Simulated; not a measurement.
Molecular dynamics of Na₈H₂Cl₈O

input.yaml

```yaml
accuracy: low
crystal:
  lattice:
    - [8.042491, 0.0, 0.0]
    - [0.0, 5.6869, 0.0]
    - [0.0, 0.0, 21.031868]
  atoms:
    - { symbol: Na, position: [0.0, 0.0, 0.0475469] }
    - { symbol: Cl, position: [0.25, 0.0, 0.1431458] }
    - { symbol: Na, position: [0.75, 0.5, 0.1431458] }
    - { symbol: Cl, position: [0.5, 0.5, 0.0475469] }
    - { symbol: Na, position: [0.25, 0.5, 0.1431458] }
    - { symbol: Cl, position: [0.0, 0.5, 0.0475469] }
    - { symbol: Na, position: [0.5, 0.0, 0.0475469] }
    - { symbol: Cl, position: [0.75, 0.0, 0.1431458] }
    - { symbol: Na, position: [0.5, 0.0, 0.2387446] }
    - { symbol: Cl, position: [0.75, 0.0, 0.3343435] }
    - { symbol: Na, position: [0.25, 0.5, 0.3343435] }
    - { symbol: Cl, position: [0.0, 0.5, 0.2387446] }
    - { symbol: Na, position: [0.75, 0.5, 0.3343435] }
    - { symbol: Cl, position: [0.5, 0.5, 0.2387446] }
    - { symbol: Na, position: [0.0, 0.0, 0.2387446] }
    - { symbol: Cl, position: [0.25, 0.0, 0.3343435] }
    - { symbol: O, position: [0.5124451, 0.4641004, 0.5016863] }
    - { symbol: H, position: [0.5146145, 0.2991645, 0.5111957] }
    - { symbol: H, position: [0.6225503, 0.5185701, 0.5111957] }
basis:
  ecutwfc: 420.0
kpoints:
  mp_grid: { grid: [1, 2, 1] }
hamiltonian:
  xc: pbe
  dispersion: d3bj
scf:
  occupations: { method: fermi_dirac, width: 0.05 }
  lower_state_search: "off"
  max_iter: 82
md:
  timestep: 0.5
  n_steps: 200
  ensemble: nve
  initial_velocities: zero
  seed: 281557
  initial_site_velocities:
    - { site: 16, velocity: [0.0, 0.0, -0.040084] }
    - { site: 17, velocity: [0.0, 0.0, -0.040084] }
    - { site: 18, velocity: [0.0, 0.0, -0.040084] }
  constraints: [{ sites: [0, 3, 5, 6] }]
```

Run as:

```bash
$ dft run input.yaml --threads 1 --pin off --max-ram 3072MiB --backend cpu --events-out ev --progress --plain --runs-dir out
```

It starts from an unrelaxed structure (largest force component 0.55 eV/Å).

Output, in part (step lines):

```
md step     0: t =     0.00 fs  T =   773.6 K  F+E_penalty+E_count = -21155.89488427 eV  E_kin = 1.499979 eV  conserved = -21154.39490561 eV  (8 SCF iters)
md step   199: t =    99.50 fs  T =   679.1 K  F+E_penalty+E_count = -21155.71174278 eV  E_kin = 1.316700 eV  conserved = -21154.39504269 eV  (3 SCF iters)
md step   200: t =   100.00 fs  T =   684.5 K  F+E_penalty+E_count = -21155.72220997 eV  E_kin = 1.327119 eV  conserved = -21154.39509065 eV  (6 SCF iters)
[... lines left out ...]
```

The steps, from the saved trajectory:

```json
{"time (fs)": "0.0", "T (K)": "774", "potential energy less start (eV)": "0.000", "conserved less start (meV/atom)": "0.00"}
{"time (fs)": "3.0", "T (K)": "785", "potential energy less start (eV)": "-0.021", "conserved less start (meV/atom)": "-0.01"}
{"time (fs)": "6.0", "T (K)": "795", "potential energy less start (eV)": "-0.042", "conserved less start (meV/atom)": "-0.01"}
{"time (fs)": "9.0", "T (K)": "806", "potential energy less start (eV)": "-0.064", "conserved less start (meV/atom)": "0.00"}
{"time (fs)": "12.0", "T (K)": "824", "potential energy less start (eV)": "-0.097", "conserved less start (meV/atom)": "-0.01"}
{"time (fs)": "15.0", "T (K)": "841", "potential energy less start (eV)": "-0.131", "conserved less start (meV/atom)": "-0.01"}
{"time (fs)": "18.0", "T (K)": "860", "potential energy less start (eV)": "-0.167", "conserved less start (meV/atom)": "0.00"}
{"time (fs)": "21.0", "T (K)": "884", "potential energy less start (eV)": "-0.214", "conserved less start (meV/atom)": "-0.01"}
{"time (fs)": "24.0", "T (K)": "909", "potential energy less start (eV)": "-0.262", "conserved less start (meV/atom)": "-0.01"}
{"time (fs)": "27.0", "T (K)": "935", "potential energy less start (eV)": "-0.312", "conserved less start (meV/atom)": "0.00"}
{"time (fs)": "30.0", "T (K)": "965", "potential energy less start (eV)": "-0.371", "conserved less start (meV/atom)": "-0.01"}
{"time (fs)": "33.0", "T (K)": "994", "potential energy less start (eV)": "-0.427", "conserved less start (meV/atom)": "-0.01"}
{"time (fs)": "36.0", "T (K)": "1024", "potential energy less start (eV)": "-0.485", "conserved less start (meV/atom)": "0.00"}
{"time (fs)": "39.0", "T (K)": "1055", "potential energy less start (eV)": "-0.545", "conserved less start (meV/atom)": "-0.01"}
{"time (fs)": "42.0", "T (K)": "1081", "potential energy less start (eV)": "-0.597", "conserved less start (meV/atom)": "-0.01"}
{"time (fs)": "45.0", "T (K)": "1108", "potential energy less start (eV)": "-0.649", "conserved less start (meV/atom)": "0.00"}
{"time (fs)": "48.0", "T (K)": "1129", "potential energy less start (eV)": "-0.688", "conserved less start (meV/atom)": "-0.01"}
{"time (fs)": "51.0", "T (K)": "1135", "potential energy less start (eV)": "-0.700", "conserved less start (meV/atom)": "-0.01"}
{"time (fs)": "54.0", "T (K)": "1128", "potential energy less start (eV)": "-0.687", "conserved less start (meV/atom)": "-0.01"}
{"time (fs)": "57.0", "T (K)": "1093", "potential energy less start (eV)": "-0.620", "conserved less start (meV/atom)": "-0.02"}
{"time (fs)": "60.0", "T (K)": "1026", "potential energy less start (eV)": "-0.490", "conserved less start (meV/atom)": "-0.01"}
{"time (fs)": "63.0", "T (K)": "934", "potential energy less start (eV)": "-0.311", "conserved less start (meV/atom)": "-0.01"}
{"time (fs)": "66.0", "T (K)": "819", "potential energy less start (eV)": "-0.088", "conserved less start (meV/atom)": "-0.01"}
{"time (fs)": "69.0", "T (K)": "707", "potential energy less start (eV)": "0.128", "conserved less start (meV/atom)": "0.00"}
{"time (fs)": "72.0", "T (K)": "625", "potential energy less start (eV)": "0.289", "conserved less start (meV/atom)": "0.00"}
{"time (fs)": "75.0", "T (K)": "583", "potential energy less start (eV)": "0.369", "conserved less start (meV/atom)": "0.00"}
{"time (fs)": "78.0", "T (K)": "580", "potential energy less start (eV)": "0.375", "conserved less start (meV/atom)": "-0.01"}
{"time (fs)": "81.0", "T (K)": "594", "potential energy less start (eV)": "0.348", "conserved less start (meV/atom)": "-0.01"}
{"time (fs)": "84.0", "T (K)": "601", "potential energy less start (eV)": "0.335", "conserved less start (meV/atom)": "-0.01"}
{"time (fs)": "87.0", "T (K)": "609", "potential energy less start (eV)": "0.320", "conserved less start (meV/atom)": "-0.01"}
{"time (fs)": "90.0", "T (K)": "619", "potential energy less start (eV)": "0.299", "conserved less start (meV/atom)": "-0.01"}
{"time (fs)": "93.0", "T (K)": "635", "potential energy less start (eV)": "0.269", "conserved less start (meV/atom)": "-0.01"}
{"time (fs)": "96.0", "T (K)": "652", "potential energy less start (eV)": "0.236", "conserved less start (meV/atom)": "-0.01"}
{"time (fs)": "99.0", "T (K)": "674", "potential energy less start (eV)": "0.193", "conserved less start (meV/atom)": "-0.01"}
```

All steps were run. The conserved energy stayed within 0.017 meV per atom of its start (net change -0.0097 meV per atom), so the integration is sound. A run of 0.1 ps of so small a system gives no equilibrium averages. Limits of this set-up: coarse k mesh, thin slab, slab without dipole correction, low accuracy level.

Mean squared displacements from the first frame to the last: Na 0.08 Å², Cl 0.03 Å², O 10.51 Å², H 11.05 Å².

Last frame:

```xyz
19
Lattice="8.0425 0.0000 0.0000 0.0000 5.6869 0.0000 0.0000 0.0000 21.0319" Properties=species:S:1:pos:R:3
Na 0.000 0.000 1.000
Cl 2.003 0.000 2.850
Na 6.015 2.843 2.810
Cl 4.021 2.843 1.000
Na 2.027 2.843 2.818
Cl 0.000 2.843 1.000
Na 4.021 0.000 1.000
Cl 6.040 0.000 2.862
Na 4.008 -0.043 5.094
Cl 5.997 0.032 7.040
Na 1.987 2.955 6.593
Cl 0.034 2.850 5.072
Na 6.189 3.031 6.479
Cl 4.007 2.872 4.612
Na 0.009 0.012 5.170
Cl 2.022 0.013 6.994
O 3.974 2.157 7.349
H 4.094 1.250 6.986
H 4.526 2.132 8.140
```

Run time: 9.3 min on 1 thread of Intel(R) Xeon(R) 6975P-C (Granite Rapids) (shared host), peak memory 1.1 GiB.
